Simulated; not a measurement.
A first try at a convergence test of the plane-wave cutoff of CdPd3, space group Pm-3m, using the program through its Python package.

Notebook, run cell by cell (the value of a cell's last expression is shown):

In [1]:
```python
import dft as az
from tabulate import tabulate
```

In [2]:
```python
cdpd3 = (
    az.Lattice.cubic(3.996973)
    .space_group(221)
    .atom("Cd", (0.0, 0.0, 0.0))
    .atom("Pd", (0.0, 0.5, 0.5))
)
```

In [3]:
```python
[site.symbol for site in cdpd3.resolved().sites]
```
Out [3]:
```text
['Cd', 'Pd', 'Pd', 'Pd']
```

In [4]:
```python
setup = (
    cdpd3.calculation()
    .kpoints(7, 7, 7)
    .functional("PBEsol")
    .occupations("Marzari-Vanderbilt", width=0.15)
    .scf(tolerance=0.1)
    .stress()
)

rows = []
for value in [250, 350, 450, 550]:
    data = setup.basis(value).run().report
    rows.append((value, data["free_energy_ev"] / len(data["lattice"]["sites"]), data["n_iterations"], sum(data["stress_gpa"][i][i] for i in range(3)) / 3, data["n_pw"]))
```
```text
DeckWarning: basis.ecutwfc = 250 eV is below the records' recommended 420 eV, and the density's cutoff is lower with it unless basis.ecutrho_ratio is high enough to keep the records' density cutoff: compare with a run at a higher cutoff
DeckWarning: output.stress: scf.convergence.dr2_threshold = 1e-1 eV is looser than the 4e-10 eV advised for a printed stress (1e-10 eV for each atom of the cell: 4). What an SCF threshold leaves in a stress goes as its square root, and in the free energy as the threshold itself, and one threshold admits the most on a small cell: of the crystals measured, under no hybrid functional and no lock of [...]
DeckWarning: basis.ecutwfc = 350 eV is below the records' recommended 420 eV, and the density's cutoff is lower with it unless basis.ecutrho_ratio is high enough to keep the records' density cutoff: compare with a run at a higher cutoff
RunWarning: F and its Harris–Foulkes estimate disagree by 1.04e-2 eV at the final density (on a DFT+U run the figure also counts the on-site term, by absolute value) — the energy may not be reliable. Consider tightening scf.convergence.
```

In [5]:
```python
print(tabulate(rows, headers=["cutoff (eV)", "F/atom (eV)", "iterations", "P (GPa)", "plane waves"], floatfmt=".4f", tablefmt="github"))

for row in rows[:-1]:
    shift = 1000 * (row[1] - rows[-1][1])
    print(f"{row[0]}: {shift:+.2f} meV/atom" + ("  (within 2 meV)" if abs(shift) < 2 else ""))
```
```text
|   cutoff (eV) |   F/atom (eV) |   iterations |   P (GPa) |   plane waves |
|---------------|---------------|--------------|-----------|---------------|
|           250 |    -7224.5119 |            3 |   -2.7263 |           587 |
|           350 |    -7226.2319 |            2 |   -4.8672 |           949 |
|           450 |    -7226.2422 |            2 |   -4.8218 |          1357 |
|           550 |    -7226.2431 |            2 |   -4.8454 |          1863 |
250: +1731.24 meV/atom
350: +11.18 meV/atom
450: +0.91 meV/atom  (within 2 meV)
```

The session ran to its end, but the result can't be trusted. Why?

The fault: the SCF tolerance is far too loose. The change:

```diff
--- before
+++ after
@@
     .occupations("Marzari-Vanderbilt", width=0.15)
-    .scf(tolerance=0.1)
     .stress()
```

Notebook, run cell by cell (the value of a cell's last expression is shown):

(earlier cells as before)

In [4]:
```python
setup = (
    cdpd3.calculation()
    .kpoints(7, 7, 7)
    .functional("PBEsol")
    .occupations("Marzari-Vanderbilt", width=0.15)
    .stress()
)

rows = []
for value in [250, 350, 450, 550]:
    data = setup.basis(value).run().report
    rows.append((value, data["free_energy_ev"] / len(data["lattice"]["sites"]), data["n_iterations"], sum(data["stress_gpa"][i][i] for i in range(3)) / 3, data["n_pw"]))
```
```text
DeckWarning: basis.ecutwfc = 250 eV is below the records' recommended 420 eV, and the density's cutoff is lower with it unless basis.ecutrho_ratio is high enough to keep the records' density cutoff: compare with a run at a higher cutoff
DeckWarning: basis.ecutwfc = 350 eV is below the records' recommended 420 eV, and the density's cutoff is lower with it unless basis.ecutrho_ratio is high enough to keep the records' density cutoff: compare with a run at a higher cutoff
```

In [5]:
```python
print(tabulate(rows, headers=["cutoff (eV)", "F/atom (eV)", "iterations", "P (GPa)", "plane waves"], floatfmt=".4f", tablefmt="github"))

for row in rows[:-1]:
    shift = 1000 * (row[1] - rows[-1][1])
    print(f"{row[0]}: {shift:+.2f} meV/atom" + ("  (within 2 meV)" if abs(shift) < 2 else ""))
```
```text
|   cutoff (eV) |   F/atom (eV) |   iterations |   P (GPa) |   plane waves |
|---------------|---------------|--------------|-----------|---------------|
|           250 |    -7224.5122 |            8 |   -2.6925 |           587 |
|           350 |    -7226.2337 |            7 |   -5.0568 |           949 |
|           450 |    -7226.2440 |            7 |   -5.0055 |          1357 |
|           550 |    -7226.2449 |            7 |   -5.0209 |          1863 |
250: +1732.66 meV/atom
350: +11.17 meV/atom
450: +0.90 meV/atom  (within 2 meV)
```

No spin polarisation was allowed. For a metal this k-point mesh is coarse: on a finer one energies can move by several to tens of meV an atom and pressures by half a GPa or more, differences at one mesh by less. Pressure is positive in compression. This cell is a computed structure, which may not be the phase found in nature. Warnings are shown shortened and without file and line. Shifts are counted from the last row, which is itself no proven limit. Timing: 11 s on 1 thread of Arm Neoverse V1, with other jobs on the host, peak memory 0.43 GiB.

(Lines on the test bed's own set-up are left out of the output.)
